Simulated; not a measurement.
# Lower states of LaNi2: further starts and searches

Aim: test whether LaNi2 has a self-consistent state below the best one that plain SCF starts reached, by the runs listed below. LaNi₂ is taken in the deposited crystal structure (space group Fd-3m), 6 atoms in the cell. Source: COD entry 1538242.

Method: DFT PBE, PAW, plane waves, scalar-relativistic.

## 1. The structure to begin with

The structure is cubic, space group Fd-3m (No. 227). The conventional cell has a = 7.353 Å, b = 7.353 Å, c = 7.353 Å, α = 90.00°, β = 90.00°, γ = 90.00°. La (site symmetry -43m) has 12 Ni at 3.05 Å and 4 La at 3.18 Å as nearest neighbours. Around Ni (site symmetry -3m) lie 6 Ni at 2.60 Å.

Structure file:

```cif
data_structure
_symmetry_space_group_name_H-M 'Fd-3m:1'
_symmetry_Int_Tables_number 227
_cell_length_a 7.3530
_cell_length_b 7.3530
_cell_length_c 7.3530
_cell_angle_alpha 90.000
_cell_angle_beta 90.000
_cell_angle_gamma 90.000
_cell_volume 397.55
loop_
_atom_site_label
_atom_site_type_symbol
_atom_site_symmetry_multiplicity
_atom_site_Wyckoff_symbol
_atom_site_fract_x
_atom_site_fract_y
_atom_site_fract_z
_atom_site_occupancy
La1 La 8 a 0.50000 0.00000 0.50000 1
Ni1 Ni 16 d 0.12500 0.62500 0.12500 1
```

Atoms are counted from 1 in the order of input.yaml (Ni6 and so on).

Known so far: 9 plain starts ended in 1 state. The lowest came from “parallel moments scaled by 0.1, plain SCF [Ni3 0.20, Ni4 0.20, Ni5 0.20, Ni6 0.20 μB]”: non-magnetic, no gap on the k-mesh, free energy -35860.9697 eV.

Runs to come: parallel moments, default search for lower states; opposed moments +---, default search for lower states; the moments typed in its input, symmetry off, plain SCF; the moments typed in its input, standard search for lower states.

“Plain SCF” means no search for lower states. The default search lets the program follow hints of a lower state (another filling of open shells, a soft direction), where it sees any. The standard and full searches may also try other magnetic orders and fillings, and need not reach the lowest state. With a search on, the program may also reshape the start on open shells. Ends within 0.2 meV/atom and 0.1 μB count as one state.

Site moments are integrals over atomic spheres and don't add up to the total.

## 2. Parallel moments, default search for lower states

Contents of input.yaml:

```yaml
crystal:
  lattice:
    - [0.0, 3.6765, 3.6765]
    - [3.6765, 0.0, 3.6765]
    - [3.6765, 3.6765, 0.0]
  atoms:
    - { symbol: La, position: [0.5, 0.5, 0.5] }
    - { symbol: La, position: [0.75, 0.75, 0.75] }
    - { symbol: Ni, position: [0.125, 0.125, 0.125], spin: 2.0 }
    - { symbol: Ni, position: [0.625, 0.125, 0.125], spin: 2.0 }
    - { symbol: Ni, position: [0.125, 0.125, 0.625], spin: 2.0 }
    - { symbol: Ni, position: [0.125, 0.625, 0.125], spin: 2.0 }
magnetization:
  spin_polarized: true
hamiltonian:
  xc: pbe
  pseudopotentials: { kind: paw }
basis:
  ecutwfc: 420
kpoints:
  mp_grid: { grid: [6, 6, 6] }
scf:
  occupations: { method: fermi_dirac, width: 0.05 }
output:
  forces: true
  stress: true
```

Standard output (excerpt; [...] marks lines left out):

```text
[...]
Pseudopotentials: kind: paw
Pseudopotential: La, paw, valence charge 11, recommended cutoff 420 eV (normal), La.paw
Pseudopotential: Ni, paw, valence charge 18, recommended cutoff 420 eV (normal), Ni.paw
Functional definition: PBE
[...]
Crystal: 6 atoms, lattice volume = 99.388 Å³
Basis set: ecut = 420 eV, 1917 PW (Γ), exchange–correlation on 72×72×72 points (8 copies of the dense FFT grid, shifted against one another)
Bands: 62, of which v1, the nominal top of the filled ones, is band 47 counted from 1 (46 counted from 0)
Symmetry: 48 space group operations
Space group: Fd-3m (ITA 227), of the structure as read, at distance tolerance 4.6e-5 Å
Magnetic group: BNS 227.128 (UNI 1630), of the structure as read, at distance tolerance 4.6e-5 Å
k-points: 16 of 216
[...]
Starting moments: Σ|m| = 8 μB on 4 of 6 sites
[...]
SCF iter   1: F=—  HF=-35867.042878 eV  |F-HF|=—  |Δ(HF+E_count)|=         —  Δρ=2.30e-1 (↑2.30e-1 ↓3.79e-2)  dr2=4.11e1  dr2_m=1.40e1  M=1.696 μB ∫|m|=3.127 μB  β_m=0.30  ethr=3.10e-3  ⟨swp⟩=4.6  Hψ=6884  notcnv=0
[...]
spin=Collinear: Kerker preconditioning applied to the charge; magnetization (m = ρ↑ − ρ↓) channel mixes plain (no charge-response kernel on spin).
[...]
SCF iter  12: F=-35860.969674 eV  HF=-35860.969674 eV  |F-HF|=3.30e-9  |Δ(HF+E_count)|=  3.13e-10  Δρ=1.24e-6 (↑1.24e-6 ↓1.05e-6)  dr2=3.77e-9  dr2_m=1.02e-11  M=-0.000 μB ∫|m|=0.000 μB  ethr=5.47e-11  ⟨swp⟩=9.0  Hψ=7832  notcnv=0
[...]
WARN: the starting moments were not kept: the SCF closed with an absolute magnetisation of 1.5e-5 μB, where they sum to 8 μB in size (4 sites). That is at most 0.1 of that sum. Measured as dr2_m measures the in/out step, that magnetisation stands 4.0e-11 eV from none, at or under the [...]
SCF converged after 12 iterations
Magnetization: -0.0000 μB (47.0000 up, 47.0000 down)
Absolute magnetization: 0.0000 μB (∫|ρ↑−ρ↓|, with the PAW one-centre terms)
Spin contamination: 0.0000 ħ² per cell (⟨S²⟩ above its minimum at these occupations)
Per-site moments (μB) at R_I (Å): [(-1.3091791636425361e-6, 1.2574620136796053), (-1.309179163851022e-6, 1.257462013679605), (1.5065245942930822e-6, 1.0723672084258409), (1.5065245945802232e-6, 1.0723672084258409), (1.506524594654122e-6, 1.0723672084258409), (1.5065245940313493e-6, [...]
Free energy (F): -35860.969674 eV
[...]
E sigma→0 (E₀):  -35860.956186 eV
Entropy (-TS):   -0.026976 eV (-4.496 meV/atom)
Fermi energy:    16.427856 eV
[... 28 lines left out: energy terms, forces, stress ...]
```

Run time: 9.2 s. Hardware: 2 threads of an Arm CPU, shared host; peak memory 0.51 GiB.

Nothing new: the 12 iterations lead to the state found in step 1 (non-magnetic).

## 3. Opposed moments +---, default search for lower states

Edit input.yaml of step 2 so:

```diff
@@ -9,5 +9,5 @@
     - { symbol: Ni, position: [0.125, 0.125, 0.125], spin: 2.0 }
-    - { symbol: Ni, position: [0.625, 0.125, 0.125], spin: 2.0 }
-    - { symbol: Ni, position: [0.125, 0.125, 0.625], spin: 2.0 }
-    - { symbol: Ni, position: [0.125, 0.625, 0.125], spin: 2.0 }
+    - { symbol: Ni, position: [0.625, 0.125, 0.125], spin: -2.0 }
+    - { symbol: Ni, position: [0.125, 0.125, 0.625], spin: -2.0 }
+    - { symbol: Ni, position: [0.125, 0.625, 0.125], spin: -2.0 }
 magnetization:
```

Standard output (excerpt; [...] marks lines left out):

```text
[... 12 lines as in an earlier run ...]
Symmetry: 12 space group operations
Space group: R-3m (ITA 166), of the structure as read, at distance tolerance 4.6e-5 Å
Magnetic group: BNS 166.97 (UNI 1327), of the structure as read, at distance tolerance 4.6e-5 Å
k-points: 32 of 216
[... 6 lines as in an earlier run ...]
Starting moments: Σ|m| = 8 μB on 4 of 6 sites
[... 2 lines as in an earlier run ...]
SCF iter   1: F=—  HF=-35867.047701 eV  |F-HF|=—  |Δ(HF+E_count)|=         —  Δρ=2.01e-1 (↑1.16e-1 ↓2.01e-1)  dr2=4.12e1  dr2_m=1.37e1  M=-0.728 μB ∫|m|=2.945 μB  β_m=0.30  ethr=3.10e-3  ⟨swp⟩=4.8  Hψ=14061  notcnv=0
[...]
[... 1 line as in an earlier run ...]
[...]
SCF iter  15: F=-35860.969674 eV  HF=-35860.969674 eV  |F-HF|=7.28e-11  |Δ(HF+E_count)|=  3.64e-10  Δρ=2.32e-7 (↑2.32e-7 ↓2.31e-7)  dr2=1.14e-10  dr2_m=7.38e-12  M=0.000 μB ∫|m|=0.000 μB  ethr=1.95e-12  ⟨swp⟩=8.1  Hψ=14495  notcnv=0
[...]
WARN: the starting moments were not kept: the SCF closed with an absolute magnetisation of 5.6e-6 μB, where they sum to 8 μB in size (4 sites). That is at most 0.1 of that sum. Measured as dr2_m measures the in/out step, that magnetisation stands 1.1e-11 eV from none, at or under the [...]
SCF converged after 15 iterations
Magnetization: 0.0000 μB (47.0000 up, 47.0000 down)
Absolute magnetization: 0.0000 μB (∫|ρ↑−ρ↓|, with the PAW one-centre terms)
Spin contamination: 0.0000 ħ² per cell (⟨S²⟩ above its minimum at these occupations)
Per-site moments (μB) at R_I (Å): [(1.7591401840207104e-7, 1.2574620136796053), (1.7591401809978899e-7, 1.257462013679605), (-1.5927001284154058e-6, 1.0723672084258409), (2.628939099262475e-7, 1.0723672084258409), (2.6289391015035315e-7, 1.0723672084258409), (2.6289390962412547e-7, [...]
Free energy (F): -35860.969674 eV
[...]
E sigma→0 (E₀):  -35860.956186 eV
Entropy (-TS):   -0.026975 eV (-4.496 meV/atom)
Fermi energy:    16.427852 eV
[... 33 lines left out: energy terms, forces, stress, bands ...]
```

It took 61 s on 2 threads of an Arm CPU, shared host; peak memory 0.75 GiB.

Nothing new: the 15 iterations lead to the state found in step 1 (non-magnetic).

## 4. The moments typed in its input, symmetry off, plain SCF

Edit input.yaml of step 3 so:

```diff
@@ -12,2 +12,3 @@
     - { symbol: Ni, position: [0.125, 0.625, 0.125], spin: -2.0 }
+  symmetry: { detect: false, time_reversal: true }
 magnetization:
@@ -23,2 +24,3 @@
   occupations: { method: fermi_dirac, width: 0.05 }
+  lower_state_search: "off"
 output:
```

Standard output (excerpt; [...] marks lines left out):

```text
[... 12 lines as in an earlier run ...]
Symmetry: 1 space group operations
k-points: 112 of 216 (time reversal used)
[... 6 lines as in an earlier run ...]
Starting moments: Σ|m| = 8 μB on 4 of 6 sites
[... 2 lines as in an earlier run ...]
SCF iter   1: F=—  HF=-35861.455800 eV  |F-HF|=—  |Δ(HF+E_count)|=         —  Δρ=1.43e-1 (↑1.06e-1 ↓1.43e-1)  dr2=4.56e1  dr2_m=2.91e0  M=-2.426 μB ∫|m|=5.653 μB  β_m=0.30  ethr=3.10e-3  ⟨swp⟩=5.0  Hψ=48447  notcnv=0
[...]
[... 1 line as in an earlier run ...]
[...]
spin-set hold released at iteration 3 (the charge has settled, or the pull on large starting moments outlasts its swing): the magnetisation degrees of freedom join the quasi-Newton model from the next iteration; the mixer history was flushed
[...]
SCF iter  22: F=-35860.969674 eV  HF=-35860.969674 eV  |F-HF|=3.06e-10  |Δ(HF+E_count)|=   1.46e-9  Δρ=6.27e-7 (↑6.27e-7 ↓3.27e-7)  dr2=5.60e-10  dr2_m=4.16e-11  M=0.000 μB ∫|m|=0.000 μB  ethr=3.19e-11  ⟨swp⟩=2.0  Hψ=37823  notcnv=0
WARN: the starting moments were not kept: the SCF closed with an absolute magnetisation of 7.6e-6 μB, where they sum to 8 μB in size (4 sites). That is at most 0.1 of that sum. Measured as dr2_m measures the in/out step, that magnetisation stands 2.0e-11 eV from none, at or under the [...]
SCF converged after 22 iterations
Magnetization: 0.0000 μB (47.0000 up, 47.0000 down)
Absolute magnetization: 0.0000 μB (∫|ρ↑−ρ↓|, with the PAW one-centre terms)
Spin contamination: 0.0000 ħ² per cell (⟨S²⟩ above its minimum at these occupations)
Per-site moments (μB) at R_I (Å): [(2.213029125791075e-7, 1.2574620136796053), (2.2137997185629193e-7, 1.257462013679605), (-2.1980947644195056e-6, 1.0723672084258409), (9.347451442469539e-7, 1.0723672084258409), (9.188651243956191e-7, 1.0723672084258409), (9.578356007503466e-7, [...]
Free energy (F): -35860.969674 eV
[...]
E sigma→0 (E₀):  -35860.956186 eV
Entropy (-TS):   -0.026975 eV (-4.496 meV/atom)
Fermi energy:    16.427852 eV
[... 28 lines left out: energy terms, forces, stress ...]
```

Wall time 2.6 min (2 threads of an Arm CPU, shared host); peak memory 1.1 GiB.

Nothing new: the 22 iterations lead to the state found in step 1 (non-magnetic).

## 5. The moments typed in its input, standard search for lower states

Edit input.yaml of step 4 so:

```diff
@@ -12,3 +12,2 @@
     - { symbol: Ni, position: [0.125, 0.625, 0.125], spin: -2.0 }
-  symmetry: { detect: false, time_reversal: true }
 magnetization:
@@ -24,3 +23,3 @@
   occupations: { method: fermi_dirac, width: 0.05 }
-  lower_state_search: "off"
+  lower_state_search: standard
 output:
```

Standard output (excerpt; [...] marks lines left out):

```text
the run goes by scf.lower_state_search standard: where its kind and settings allow, a search for a lower-energy state can add stability tests and further SCF calculations, which can take several times, in some runs tens of times, as long as the SCF (see the manual's entry of the key); [...]
[... 22 lines as in an earlier run ...]
Starting moments: Σ|m| = 8 μB on 4 of 6 sites
[... 2 lines as in an earlier run ...]
SCF iter   1: F=—  HF=-35867.047701 eV  |F-HF|=—  |Δ(HF+E_count)|=         —  Δρ=2.01e-1 (↑1.16e-1 ↓2.01e-1)  dr2=4.12e1  dr2_m=1.37e1  M=-0.728 μB ∫|m|=2.945 μB  β_m=0.30  ethr=3.10e-3  ⟨swp⟩=4.8  Hψ=14061  notcnv=0
[...]
[... 1 line as in an earlier run ...]
[...]
SCF iter  15: F=-35860.969674 eV  HF=-35860.969674 eV  |F-HF|=7.28e-11  |Δ(HF+E_count)|=  3.64e-10  Δρ=2.32e-7 (↑2.32e-7 ↓2.31e-7)  dr2=1.14e-10  dr2_m=7.38e-12  M=0.000 μB ∫|m|=0.000 μB  ethr=1.95e-12  ⟨swp⟩=8.1  Hψ=14495  notcnv=0
[...]
[... 1 line as in an earlier run ...]
SCF converged after 15 iterations
Magnetization: 0.0000 μB (47.0000 up, 47.0000 down)
Absolute magnetization: 0.0000 μB (∫|ρ↑−ρ↓|, with the PAW one-centre terms)
Spin contamination: 0.0000 ħ² per cell (⟨S²⟩ above its minimum at these occupations)
Per-site moments (μB) at R_I (Å): [(1.7591401840207104e-7, 1.2574620136796053), (1.7591401809978899e-7, 1.257462013679605), (-1.5927001284154058e-6, 1.0723672084258409), (2.628939099262475e-7, 1.0723672084258409), (2.6289391015035315e-7, 1.0723672084258409), (2.6289390962412547e-7, [...]
Free energy (F): -35860.969674 eV
[...]
E sigma→0 (E₀):  -35860.956186 eV
Entropy (-TS):   -0.026975 eV (-4.496 meV/atom)
Fermi energy:    16.427852 eV
[... 33 lines left out: energy terms, forces, stress, bands ...]
```

Wall time 60 s (2 threads of an Arm CPU, shared host); peak memory 0.75 GiB.

This is the state of step 1 again (non-magnetic), after 15 iterations.

## 6. All ends together

```tsv
step	iterations	state	moments of Ni3 Ni4 Ni5 Ni6 (μB)	total (μB)	gap (eV)	pressure (GPa)	above lowest (meV/atom)
1	16	1	0.00 0.00 0.00 0.00	0.00	none	1.0	0.0
2	12	1	0.00 0.00 0.00 0.00	0.00	none	1.0	0.0
3	15	1	0.00 0.00 0.00 0.00	0.00	none	1.0	0.0
4	22	1	0.00 0.00 0.00 0.00	0.00	none	1.0	0.0
5	15	1	0.00 0.00 0.00 0.00	0.00	none	1.0	0.0
```

States are numbered from the lowest. Starts by step: 2 parallel moments, default search for lower states; 3 opposed moments +---, default search for lower states; 4 the moments typed in its input, symmetry off, plain SCF; 5 the moments typed in its input, standard search for lower states. Step 1 is the best of the earlier plain starts.

The 4 runs of this session took 4.7 min in all, from 9.2 s to 2.6 min each.

Decimal logarithm of the largest residual (eV) by iteration, counted through all cycles of a run:

```tsv
iteration	step 2	step 3	step 4	step 5
1	1.6	1.6	1.7	1.6
2	1.1	1.1	1.5	1.1
3	0.8	0.8	1.1	0.8
4	0.6	0.5	0.9	0.5
5	-1.0	-1.0	1.2	-1.0
7	-2.7	-1.7	-1.2	-1.7
9	-5.7	-4.8	-1.0	-4.8
11	-7.3	-5.8	-3.2	-5.8
12	-8.4	-7.3	-3.5	-7.3
14	-	-8.7	-4.9	-8.7
16	-	-	-4.2	-
18	-	-	-7.2	-
20	-	-	-6.3	-
22	-	-	-9.3	-
```

## 7. Outcome

```
         quantity                                                      value
  distinct states  1 from 5 converged runs, the best start of step 1 counted
     lowest state                                               non-magnetic
     total moment                                           0.00 μB per cell
gap on the k-mesh                                                       none
         pressure                                                    1.0 GPa
    largest force                                                 0.000 eV/Å
```

What this shows: Nothing lower turns up: the best plain start stands. Distinct end states: 1, from 5 converged runs. A lower state than any found can't be excluded.
